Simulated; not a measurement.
**YGa: the equilibrium cell**

The task: find the equilibrium cell of YGa, and whether it has a gap.

Method: DFT r2SCAN, scalar-relativistic, plane waves, PAW.

1 further run of the same task is left out (set aside as unsound or not needed).

## 1. The starting structure

Symmetry: Cmcm, No. 63, orthorhombic system. The conventional cell has a = 4.302 Å, b = 10.860 Å, c = 4.073 Å, α = 90.00°, β = 90.00°, γ = 90.00°. Y (site symmetry m2m) has 7 Ga at 3.02 to 3.22 Å as nearest neighbours. Around Ga (site symmetry m2m) lie 2 Ga at 2.72 Å and 5 Y at 3.02 to 3.03 Å.

Structure file:

```cif
data_structure
_symmetry_space_group_name_H-M 'P 1'
_symmetry_Int_Tables_number 1
_cell_length_a 5.8405
_cell_length_b 5.8405
_cell_length_c 4.0730
_cell_angle_alpha 90.000
_cell_angle_beta 90.000
_cell_angle_gamma 136.780
_cell_volume 95.14
loop_
_atom_site_label
_atom_site_type_symbol
_atom_site_fract_x
_atom_site_fract_y
_atom_site_fract_z
_atom_site_occupancy
Y1 Y 0.86200 0.13800 0.75000 1
Y2 Y 0.13800 0.86200 0.25000 1
Ga1 Ga 0.58300 0.41700 0.75000 1
Ga2 Ga 0.41700 0.58300 0.25000 1
```

Source of the structure: the Crystallography Open Database.

## 2. A first look at the start

File input.yaml:

```yaml
crystal:
  lattice:
    - [2.151, -5.43, 0.0]
    - [2.151, 5.43, 0.0]
    - [0.0, 0.0, 4.073]
  atoms:
    - { symbol: "Y", position: [0.862, 0.138, 0.75] }
    - { symbol: "Y", position: [0.138, 0.862, 0.25] }
    - { symbol: Ga, position: [0.583, 0.417, 0.75] }
    - { symbol: Ga, position: [0.417, 0.583, 0.25] }
basis:
  ecutwfc: 500
kpoints:
  mp_grid: { grid: [4, 4, 4] }
hamiltonian:
  xc: r2scan
scf:
  occupations: { method: gaussian, width: 0.1 }
output:
  forces: true
  stress: true
  eigenvalues: true
```

Run with:

```bash
dft run input.yaml --threads 1 --pin off --max-ram 2560MiB --backend cpu --events-out ev --progress --plain --runs-dir out
```

What it wrote:

```text
[... 36 lines left out ...]
SCF 1 converged in 8 iterations: F = -15302.960692 eV  dr2 = 3.85e-8
SCF converged after 8 iterations
Free energy (F): -15302.960692 eV
Harris-Foulkes:  -15302.960692 eV  (|F-HF|=2.01e-8)
Internal energy: -15302.944299 eV  (E = F + TS)
E sigma→0 (E₀):  -15302.952496 eV
Entropy (-TS):   -0.016392 eV (-4.098 meV/atom)
Fermi energy:    10.069824 eV
--- Per-component energies (eV) ---
  E_band       = -296.212697
  E_kinetic    = 841.238067
  E_local      = -5127.064274  (includes V_loc(G=0)·N_el)
  E_nonlocal   = 944.920166
  E_hartree    = 2257.547942
  E_xc         = -463.319091
  E_vxc        = -566.890041  (∫ρ·V_xc dr)
  E_paw        = -9682.565350  (= ΣΔE_a)
  E_vpaw       = -934.429128  (= ΣTr[D̂ρ^β])
  E_aug_tail   = -0.000079  (compensation charges beyond the density's cutoff)
  E_vtau       = 30.918583  (kinetic-family band-sum trace: ∫τ·v_τ [+ j·A + Jᵃ·Aᵃ] dr)
  E_ewald      = -4072.087633
  E_core_change = -1.614047  (= ΣΔE_core)
  E_smearing   = -0.016392  (= −TS)
  E_closure    = 0.000000  (closes the sum)
  Σ components = -15302.960692   (vs F -15302.960692, Δ=0.00e0)
--- Forces (eV/Å), atoms counted from 1 ---
  atom   1  Y      0.00000000    -0.09919826     0.00000000
  atom   2  Y      0.00000000     0.09919826     0.00000000
  atom   3  Ga     0.00000000     0.65326586     0.00000000
  atom   4  Ga     0.00000000    -0.65326586     0.00000000
  max |Σ_I F_I| component: 0.00e0 eV/Å
--- Stress (GPa, compression-positive) ---
        1.829588       0.000000       0.000000
        0.000000      -0.502607       0.000000
        0.000000       0.000000      -0.620795
  P = ⅓ Tr σ = 0.2354 GPa (2.354 kbar)
--- Band table (eV; the first three rows and the last of 21) ---
  k-point 0: bands = ["-33.9388", "-33.8989", "-13.4477", "-13.2796", "-13.2491", "-13.2335", "-13.1532", "-13.1126", "-4.5475", "-4.4948", "-4.4311", "-4.4197", "-4.3661", "-4.3225", "-4.2830", "-4.2795", "-4.2795", "-4.2125", "1.3271", "5.2323", "8.4674", "9.6269", "9.8584", "10.5486", "11.1179", "11.6857", "12.1103", "13.1452", "13.4862"]
  k-point 1: bands = ["-33.9306", "-33.9024", "-13.4010", "-13.2827", "-13.2692", "-13.2366", "-13.1917", "-13.1866", "-4.5291", "-4.4471", "-4.4219", "-4.4168", "-4.3876", "-4.3022", "-4.2961", "-4.2859", "-4.2761", "-4.2375", "1.9769", "5.3220", "7.9993", "8.8714", "9.3563", "10.4246", "10.4870", "10.7767", "12.4532", "13.4673", "13.6876"]
  k-point 2: bands = ["-33.9142", "-33.9142", "-13.3014", "-13.3014", "-13.2785", "-13.2785", "-13.2492", "-13.2492", "-4.4672", "-4.4672", "-4.4006", "-4.4006", "-4.3626", "-4.3626", "-4.2844", "-4.2844", "-4.2677", "-4.2677", "3.7262", "3.7262", "8.4757", "8.4757", "9.3909", "9.3909", "9.8237", "9.8237", "14.2817", "14.2817", "14.3614"]
  k-point 20: bands = ["-33.9141", "-33.9141", "-13.4321", "-13.4321", "-13.2491", "-13.2491", "-13.1488", "-13.1488", "-4.4662", "-4.4662", "-4.4042", "-4.4042", "-4.3593", "-4.3593", "-4.2846", "-4.2846", "-4.2683", "-4.2683", "4.1551", "4.1551", "7.0463", "7.0463", "9.9214", "9.9214", "10.8411", "10.8411", "12.6561", "12.6561", "13.6137"]
```

Run time: 13 s. Hardware: 1 thread of Arm Neoverse V1, shared host; peak memory 0.64 GiB.

The probe gives pressure 0.2 GPa, largest force 0.65 eV/Å, gap on this mesh none (metal). Stress or forces are large, so a loose relaxation on a coarse mesh comes first.

## 3. Coarse relaxation

input.yaml: that of step 2 with these lines changed.

```diff
@@ -13,3 +13,3 @@
 kpoints:
-  mp_grid: { grid: [4, 4, 4] }
+  mp_grid: { grid: [6, 6, 6] }
 hamiltonian:
@@ -22 +22,6 @@
   eigenvalues: true
+relax:
+  adjacent_minimum: "off"
+  f_tol: 0.05
+  max_steps: 80
+  cell: { stress_tol: 0.5 }
```

Run with:

```bash
dft run input.yaml --threads 1 --pin off --max-ram 2560MiB --backend cpu --events-out ev --progress --plain --runs-dir out
```

What it wrote:

```text
Warning: RAYON_NUM_THREADS=1 ignored (pool sized by the plan → 1); use --threads N
Engine: dft, aarch64-unknown-linux-gnu
Pseudopotentials: kind: paw
Pseudopotential: Y, paw, valence charge 11, recommended cutoff 500 eV (meta_gga), Y.paw
Pseudopotential: Ga, paw, valence charge 13, recommended cutoff 500 eV (meta_gga), Ga.paw
Functional definition: r2SCAN
  parameter k0 = 0.174
  parameter k1 = 0.065
  parameter a1 = 4.9479
  exchange = r2scan_x(k0 = k0, k1 = k1, a1 = a1)
  correlation = r2scan_c
Crystal: 4 atoms, lattice volume = 95.145 Å³
Basis set: ecut = 500 eV, 2403 PW (Γ), exchange–correlation on 180×180×120 points (64 copies of the dense FFT grid, shifted against one another)
Bands: 29, of which v1, the nominal top of the filled ones, is band 24 counted from 1 (23 counted from 0)
Symmetry: 8 space group operations
Space group: Cmcm (ITA 63), of the structure as read, at distance tolerance 4.6e-5 Å
k-points: 52 of 216
Non-local potential: Y, projectors of the file, l = 0: 3, l = 1: 2, l = 2: 2, l = 3: 1
Non-local potential: Ga, projectors of the file, l = 0: 2, l = 1: 2, l = 2: 3, l = 3: 1
PAW form: soft (Blöchl's): semilocal exchange-correlation on the pseudo side does not see the compensation charge
PAW frozen core: Y, regenerated for the run's functional (the file was generated under x = pbe(κ = 0.804, μ = 0.2195149727645171), c = pbe(β = 0.06672455060314922))
PAW frozen core: Ga, regenerated for the run's functional (the file was generated under x = pbe(κ = 0.804, μ = 0.2195149727645171), c = pbe(β = 0.06672455060314922))
PAW one-centre angular grid: Y, 590 points (default); XC on 160 Gauss nodes
PAW one-centre angular grid: Ga, 590 points (default); XC on 160 Gauss nodes
Initial density: superposition of atomic densities (neutral atoms: chi_scale 0, normalization atom), corrected by the library's trained network
Initial wavefunctions: pseudopotential atomic-orbital guess
Functional: x = r2scan, c = r2scan; τ floored in thin density (d = 2e-4 eV/Å³)
SCF iter   1: F=—  HF=-15302.971183 eV  |F-HF|=—  |Δ(HF+E_count)|=         —  Δρ=8.85e-3  dr2=1.70e-1  dr2_τ=1.20e-2  ethr=1.77e-3  ⟨swp⟩=5.8  Hψ=5739  notcnv=0
preconditioner: auto → Kerker (q_TF=auto, 2.434 Å⁻¹)  [metal: Δε(μ)=0.041 eV  Ē_g=16.226 eV  σ=0.100 eV  W_gap=0.23  n_scr=26 (ndim 8)  ℏωp=25.3 eV  f_vac=0.000  D(μ)=3.18/eV (n_scr^D=26)]
SCF iter   2: F=—  HF=-15303.007269 eV  |F-HF|=—  |Δ(HF+E_count)|=   3.61e-2  Δρ=4.61e-3  dr2=5.87e-2  dr2_τ=5.21e-4  ethr=3.53e-4  ⟨swp⟩=2.0  Hψ=2986  notcnv=0  defer=30
SCF iter   3: F=—  HF=-15302.998915 eV  |F-HF|=—  |Δ(HF+E_count)|=   8.35e-3  Δρ=2.82e-3  dr2=1.92e-2  dr2_τ=2.00e-4  ethr=1.22e-4  ⟨swp⟩=2.9  Hψ=2333  notcnv=0  defer=30
SCF iter   4: F=—  HF=-15302.995669 eV  |F-HF|=—  |Δ(HF+E_count)|=   3.25e-3  Δρ=6.48e-4  dr2=3.67e-4  dr2_τ=1.58e-5  ethr=3.99e-5  ⟨swp⟩=3.0  Hψ=2691  notcnv=0  defer=30
SCF iter   5: F=—  HF=-15302.995891 eV  |F-HF|=—  |Δ(HF+E_count)|=   2.22e-4  Δρ=2.10e-4  dr2=1.07e-4  dr2_τ=2.23e-6  ethr=7.64e-7  ⟨swp⟩=2.0  Hψ=2632  notcnv=0  defer=30
SCF iter   6: F=—  HF=-15302.995926 eV  |F-HF|=—  |Δ(HF+E_count)|=   3.44e-5  Δρ=6.44e-5  dr2=5.93e-6  dr2_τ=9.17e-8  ethr=2.22e-7  ⟨swp⟩=2.0  Hψ=1799  notcnv=0  defer=30
SCF iter   7: F=—  HF=-15302.995933 eV  |F-HF|=—  |Δ(HF+E_count)|=   7.52e-6  Δρ=2.62e-5  dr2=1.21e-6  dr2_τ=1.19e-8  ethr=1.24e-8  ⟨swp⟩=2.0  Hψ=2349  notcnv=0  defer=30
SCF iter   8: F=-15302.995934 eV  HF=-15302.995934 eV  |F-HF|=2.43e-8  |Δ(HF+E_count)|=   8.09e-7  Δρ=5.86e-6  dr2=2.98e-8  dr2_τ=1.81e-9  ethr=2.08e-10  ⟨swp⟩=6.4  Hψ=7842  notcnv=0
SCF 1 converged in 8 iterations: F = -15302.995934 eV  dr2 = 2.98e-8
relax step   1: F+E_penalty+E_count = -15302.99593411 eV  Δ(F+E_penalty+E_count) = +0.000e0 eV  max|allowed force component| = 6.277e-1 eV/Å  Δτ_max = 0.0000 Å  P = +0.343 GPa  Ω = 95.145 Å³  (8 SCF iters, dr2 threshold 1.00e-7 eV, accepted)
Crystal: 4 atoms, lattice volume = 97.206 Å³
Basis set: ecut = 500 eV, 2465 PW (Γ), exchange–correlation on 180×180×120 points (64 copies of the dense FFT grid, shifted against one another)
Initial density: handed on by an earlier stage of this run
Initial wavefunctions: those handed on with the density
iter 1 solved again at ethr=7.86e-5 eV; its pass at ethr=3.10e-3 eV (dr2=3.77e-2 eV) is discarded
SCF iter   1: F=—  HF=-15302.884561 eV  |F-HF|=—  |Δ(HF+E_count)|=         —  Δρ=4.80e-3  dr2=3.79e-2  dr2_τ=9.64e-2  ethr=7.86e-5  ⟨swp⟩=1.0  Hψ=8778  notcnv=0
preconditioner: auto → Kerker (q_TF=auto, 2.426 Å⁻¹)  [metal: Δε(μ)=0.055 eV  Ē_g=16.043 eV  σ=0.100 eV  W_gap=0.30  n_scr=26 (ndim 8)  ℏωp=25.0 eV  f_vac=0.000  D(μ)=3.05/eV (n_scr^D=26)]
SCF iter   2: F=—  HF=-15303.051735 eV  |F-HF|=—  |Δ(HF+E_count)|=   1.67e-1  Δρ=3.62e-3  dr2=1.73e-2  dr2_τ=7.57e-5  ethr=7.86e-5  ⟨swp⟩=2.2  Hψ=2682  notcnv=0
SCF iter   3: F=—  HF=-15303.050034 eV  |F-HF|=—  |Δ(HF+E_count)|=   1.70e-3  Δρ=1.02e-3  dr2=1.93e-3  dr2_τ=7.37e-5  ethr=3.61e-5  ⟨swp⟩=3.0  Hψ=2372  notcnv=0
SCF iter   4: F=—  HF=-15303.049635 eV  |F-HF|=—  |Δ(HF+E_count)|=   3.99e-4  Δρ=6.68e-4  dr2=4.69e-4  dr2_τ=9.21e-6  ethr=4.02e-6  ⟨swp⟩=2.0  Hψ=2342  notcnv=0
SCF iter   5: F=—  HF=-15303.049567 eV  |F-HF|=—  |Δ(HF+E_count)|=   6.80e-5  Δρ=4.17e-4  dr2=2.15e-4  dr2_τ=1.79e-6  ethr=9.76e-7  ⟨swp⟩=2.0  Hψ=2233  notcnv=0
SCF iter   6: F=—  HF=-15303.049547 eV  |F-HF|=—  |Δ(HF+E_count)|=   1.97e-5  Δρ=5.42e-5  dr2=3.30e-6  dr2_τ=2.05e-7  ethr=4.49e-7  ⟨swp⟩=3.0  Hψ=2740  notcnv=0
SCF iter   7: F=—  HF=-15303.049548 eV  |F-HF|=—  |Δ(HF+E_count)|=   6.99e-7  Δρ=1.57e-5  dr2=5.01e-7  dr2_τ=4.27e-8  ethr=6.87e-9  ⟨swp⟩=2.6  Hψ=2610  notcnv=0
SCF iter   8: F=-15303.049548 eV  HF=-15303.049548 eV  |F-HF|=2.64e-8  |Δ(HF+E_count)|=   2.02e-7  Δρ=7.04e-6  dr2=6.34e-8  dr2_τ=2.98e-9  ethr=8.33e-10  ⟨swp⟩=5.5  Hψ=6048  notcnv=0
SCF 2 converged in 8 iterations: F = -15303.049548 eV  dr2 = 6.34e-8
relax step   2: F+E_penalty+E_count = -15303.04954774 eV  Δ(F+E_penalty+E_count) = -5.361e-2 eV  max|allowed force component| = 5.943e-2 eV/Å  Δτ_max = 0.0906 Å  P = -1.158 GPa  Ω = 97.206 Å³  energy of the carried Pulay correction = -6.235e-4 eV  (8 SCF iters, dr2 threshold 4.00e-7 eV, accepted)
Crystal: 4 atoms, lattice volume = 95.566 Å³
Basis set: ecut = 500 eV, 2423 PW (Γ), exchange–correlation on 180×180×120 points (64 copies of the dense FFT grid, shifted against one another)
iter 1 solved again at ethr=3.94e-6 eV; its pass at ethr=3.10e-3 eV (dr2=1.89e-3 eV) is discarded
SCF iter   1: F=—  HF=-15303.043830 eV  |F-HF|=—  |Δ(HF+E_count)|=         —  Δρ=9.85e-4  dr2=1.90e-3  dr2_τ=9.37e-3  ethr=3.94e-6  ⟨swp⟩=2.0  Hψ=8243  notcnv=0
preconditioner: auto → Kerker (q_TF=auto, 2.432 Å⁻¹)  [metal: Δε(μ)=0.020 eV  Ē_g=15.965 eV  σ=0.100 eV  W_gap=0.11  n_scr=26 (ndim 8)  ℏωp=25.2 eV  f_vac=0.000  D(μ)=3.51/eV (n_scr^D=26)]
SCF iter   2: F=—  HF=-15303.057834 eV  |F-HF|=—  |Δ(HF+E_count)|=   1.40e-2  Δρ=5.10e-4  dr2=4.46e-4  dr2_τ=7.36e-6  ethr=3.94e-6  ⟨swp⟩=2.0  Hψ=2766  notcnv=0
SCF iter   3: F=—  HF=-15303.057767 eV  |F-HF|=—  |Δ(HF+E_count)|=   6.68e-5  Δρ=2.23e-4  dr2=5.86e-5  dr2_τ=2.21e-6  ethr=9.29e-7  ⟨swp⟩=3.0  Hψ=2496  notcnv=0
SCF iter   4: F=—  HF=-15303.057767 eV  |F-HF|=—  |Δ(HF+E_count)|=   6.50e-7  Δρ=8.99e-5  dr2=7.24e-6  dr2_τ=3.74e-7  ethr=1.22e-7  ⟨swp⟩=2.0  Hψ=2348  notcnv=0
SCF iter   5: F=—  HF=-15303.057773 eV  |F-HF|=—  |Δ(HF+E_count)|=   5.92e-6  Δρ=4.59e-5  dr2=2.78e-6  dr2_τ=1.24e-7  ethr=1.51e-8  ⟨swp⟩=2.0  Hψ=2349  notcnv=0
SCF iter   6: F=—  HF=-15303.057775 eV  |F-HF|=—  |Δ(HF+E_count)|=   2.75e-6  Δρ=2.49e-5  dr2=1.01e-6  dr2_τ=2.86e-8  ethr=5.79e-9  ⟨swp⟩=3.0  Hψ=2783  notcnv=0
SCF iter   7: F=-15303.057776 eV  HF=-15303.057776 eV  |F-HF|=2.60e-9  |Δ(HF+E_count)|=   5.90e-7  Δρ=1.08e-5  dr2=2.55e-7  dr2_τ=5.19e-9  ethr=8.33e-10  ⟨swp⟩=5.2  Hψ=5661  notcnv=0
SCF 3 converged in 7 iterations: F = -15303.057776 eV  dr2 = 2.55e-7
relax step   3: F+E_penalty+E_count = -15303.05777593 eV  Δ(F+E_penalty+E_count) = -8.228e-3 eV  max|allowed force component| = 2.615e-2 eV/Å  Δτ_max = 0.0064 Å  P = -0.001 GPa  Ω = 95.566 Å³  energy of the carried Pulay correction = -1.287e-4 eV  (7 SCF iters, dr2 threshold 4.00e-7 eV, accepted)
Initial wavefunctions: pseudopotential atomic-orbital guess (no wavefunctions were taken with the density)
iter 1 solved again at ethr=1.42e-8 eV; its pass at ethr=3.10e-3 eV (dr2=6.84e-6 eV) is discarded
SCF iter   1: F=—  HF=-15303.057874 eV  |F-HF|=—  |Δ(HF+E_count)|=         —  Δρ=7.03e-5  dr2=3.60e-7  dr2_τ=3.69e-7  ethr=1.42e-8  ⟨swp⟩=3.9  Hψ=10458  notcnv=0
preconditioner: auto → Kerker (q_TF=auto, 2.432 Å⁻¹)  [metal: Δε(μ)=0.034 eV  Ē_g=15.990 eV  σ=0.100 eV  W_gap=0.19  n_scr=26 (ndim 8)  ℏωp=25.2 eV  f_vac=0.000  D(μ)=3.39/eV (n_scr^D=26)]
SCF iter   2: F=—  HF=-15303.057919 eV  |F-HF|=—  |Δ(HF+E_count)|=   4.57e-5  Δρ=3.64e-5  dr2=2.22e-7  dr2_τ=2.46e-7  ethr=7.49e-10  ⟨swp⟩=2.2  Hψ=2058  notcnv=0
SCF iter   3: F=—  HF=-15303.057937 eV  |F-HF|=—  |Δ(HF+E_count)|=   1.78e-5  Δρ=4.20e-6  dr2=3.42e-8  dr2_τ=6.35e-10  ethr=4.64e-10  ⟨swp⟩=2.9  Hψ=2709  notcnv=0
SCF iter   4: F=—  HF=-15303.057937 eV  |F-HF|=—  |Δ(HF+E_count)|=   2.21e-7  Δρ=4.76e-6  dr2=1.34e-8  dr2_τ=3.49e-9  ethr=7.13e-11  ⟨swp⟩=2.0  Hψ=2348  notcnv=0
SCF iter   5: F=-15303.057937 eV  HF=-15303.057937 eV  |F-HF|=3.37e-9  |Δ(HF+E_count)|=   2.47e-7  Δρ=1.11e-6  dr2=2.32e-9  dr2_τ=7.91e-11  ethr=8.33e-12  ⟨swp⟩=2.3  Hψ=5406  notcnv=0
SCF 4 converged in 5 iterations: F = -15303.057937 eV  dr2 = 2.32e-9
relax step   4: F+E_penalty+E_count = -15303.05793721 eV  Δ(F+E_penalty+E_count) = -1.613e-4 eV  max|allowed force component| = 2.601e-2 eV/Å  Δτ_max = 0.0000 Å  P = +0.001 GPa  Ω = 95.566 Å³  stress off target by 1.32e-1 GPa  SCF on the basis re-selected at this cell (its energy is not comparable with the rows above)  (5 SCF iters)
basis re-selected at this cell: Δ(F+E_penalty+E_count) = -1.613e-4 eV, ΔP = +0.001 GPa vs the last step (what re-selecting the basis moved, of the pressure what is left beyond the Pulay correction that the steps carried, after the strain that the cell walked since its last selection, with what the two solves' SCF thresholds leave and, on support functions, any second-order correction that the steps lacked; it is no measure of the basis error at this ecutwfc). This SCF's stress stands 1.32e-1 GPa from its target on what of the cell is left free (relax.cell.stress_tol is 5.00e-1 GPa) and its largest allowed force component is 2.60e-2 eV/Å (relax.f_tol is 5.00e-2 eV/Å): within both
SCF converged after 5 iterations
Free energy (F): -15303.057937 eV
Harris-Foulkes:  -15303.057937 eV  (|F-HF|=3.37e-9)
Internal energy: -15303.040968 eV  (E = F + TS)
E sigma→0 (E₀):  -15303.049453 eV
Entropy (-TS):   -0.016969 eV (-4.242 meV/atom)
Fermi energy:    10.065721 eV
--- Per-component energies (eV) ---
  E_band       = -298.483073
  E_kinetic    = 840.942615
  E_local      = -5204.690462  (includes V_loc(G=0)·N_el)
  E_nonlocal   = 945.176731
  E_hartree    = 2295.523804
  E_xc         = -463.259408
  E_vxc        = -566.795200  (∫ρ·V_xc dr)
  E_paw        = -9682.921962  (= ΣΔE_a)
  E_vpaw       = -935.066624  (= ΣTr[D̂ρ^β])
  E_aug_tail   = -0.000072  (compensation charges beyond the density's cutoff)
  E_vtau       = 30.903277  (kinetic-family band-sum trace: ∫τ·v_τ [+ j·A + Jᵃ·Aᵃ] dr)
  E_ewald      = -4032.198168
  E_core_change = -1.614047  (= ΣΔE_core)
  E_smearing   = -0.016969  (= −TS)
  E_closure    = 0.000000  (closes the sum)
  Σ components = -15303.057937   (vs F -15303.057937, Δ=0.00e0)
--- Forces (eV/Å), atoms counted from 1 ---
  atom   1  Y      0.00000000    -0.02600596     0.00000000
  atom   2  Y      0.00000000     0.02600596     0.00000000
  atom   3  Ga     0.00000000     0.00406987     0.00000000
  atom   4  Ga     0.00000000    -0.00406987     0.00000000
  max |Σ_I F_I| component: 6.94e-18 eV/Å
--- Stress (GPa, compression-positive) ---
       -0.122825       0.000000       0.000000
        0.000000      -0.006666       0.000000
        0.000000       0.000000       0.131708
  P = ⅓ Tr σ = 0.0007 GPa (0.007 kbar)
--- Band table (eV; the first three rows and the last of 52) ---
  k-point 0: bands = ["-34.0460", "-34.0059", "-13.5388", "-13.3857", "-13.3516", "-13.3372", "-13.2451", "-13.2166", "-4.5984", "-4.5179", "-4.4551", "-4.4513", "-4.3773", "-4.2865", "-4.2800", "-4.2586", "-4.2460", "-4.1725", "1.1656", "5.4383", "8.4616", "9.3062", "9.7707", "10.3210", "11.0635", "11.6317", "12.1400", "13.0762", "13.4278"]
  k-point 1: bands = ["-34.0421", "-34.0074", "-13.5173", "-13.3803", "-13.3696", "-13.3384", "-13.2624", "-13.2529", "-4.5968", "-4.4832", "-4.4564", "-4.4452", "-4.3901", "-4.2792", "-4.2752", "-4.2670", "-4.2569", "-4.1786", "1.4577", "5.5264", "8.4709", "8.6713", "9.2098", "10.8118", "10.8687", "10.9056", "12.1037", "13.3023", "13.5522"]
  k-point 2: bands = ["-34.0323", "-34.0123", "-13.4603", "-13.3992", "-13.3672", "-13.3430", "-13.3307", "-13.3109", "-4.5714", "-4.4738", "-4.4329", "-4.4137", "-4.4094", "-4.3083", "-4.2740", "-4.2626", "-4.2507", "-4.2017", "2.3027", "5.0372", "7.7067", "9.1065", "9.1479", "9.9095", "9.9662", "10.4990", "13.0096", "13.5751", "13.8554"]
  k-point 51: bands = ["-34.0210", "-34.0210", "-13.5282", "-13.5282", "-13.3530", "-13.3530", "-13.2475", "-13.2475", "-4.5198", "-4.5198", "-4.4258", "-4.4258", "-4.3505", "-4.3505", "-4.2647", "-4.2647", "-4.2321", "-4.2321", "3.9795", "3.9795", "7.1793", "7.1793", "9.8462", "9.8462", "10.9224", "10.9224", "12.4787", "12.4787", "13.4238"]
--- Relaxed structure (3 steps of the walk, 3 accepted, 1 SCFs on fresh bases) ---
  F+E_penalty+E_count = -15303.05793721 eV   max|allowed force component| = 2.601e-2 eV/Å   (the final SCF, on the basis selected at the relaxed cell)
  cell:  # Å, volume = 95.5664 Å³
    - [2.17869235484904, -5.407173487740443, 0.0]
    - [2.17869235484904, 5.407173487740443, 0.0]
    - [0.0, 0.0, 4.05610377342007]
  atoms:
    - { symbol: Y, position: [0.8613025144692217, 0.13869748553077826, 0.7499999999999998] }
    - { symbol: Y, position: [0.13869748553077826, 0.8613025144692217, 0.24999999999999997] }
    - { symbol: Ga, position: [0.5752095374883611, 0.4247904625116388, 0.7499999999999998] }
    - { symbol: Ga, position: [0.4247904625116388, 0.5752095374883611, 0.24999999999999997] }
```

Wall time 1.7 min (1 thread of Arm Neoverse V1, shared host); peak memory 0.7 GiB.

Relaxation path:

```
step  energy from step 1 (eV/cell)  largest force component (eV/Å)  pressure (GPa)  volume (Å³)
   1                        0.0000                          0.6277            0.34        95.14
   2                       -0.0536                          0.0594           -1.16        97.21
   3                       -0.0618                          0.0262            0.00        95.57
   4                       -0.0620                          0.0260            0.00        95.57
```

Step 1 is the start. Step 4 repeats the geometry before it on a plane-wave basis chosen anew for that cell, so its energy need not be comparable with the rows above.

Lengths and angles in the start's conventional setting:

|  | before | after | change |
| --- | --- | --- | --- |
| a (Å) | 4.302 | 4.357 | +1.3 % |
| b (Å) | 10.860 | 10.814 | -0.4 % |
| c (Å) | 4.073 | 4.056 | -0.4 % |
| volume (Å³/atom) | 23.79 | 23.89 | +0.4 % |
| shortest distance (Å) | 2.720 | 2.600 | -4.4 % |
| space group (0.01 Å) | Cmcm | Cmcm | same |

The run keeps the 8 symmetry operations of the start, so it could not have lowered the symmetry.

(Continued in part 2 of 2.)
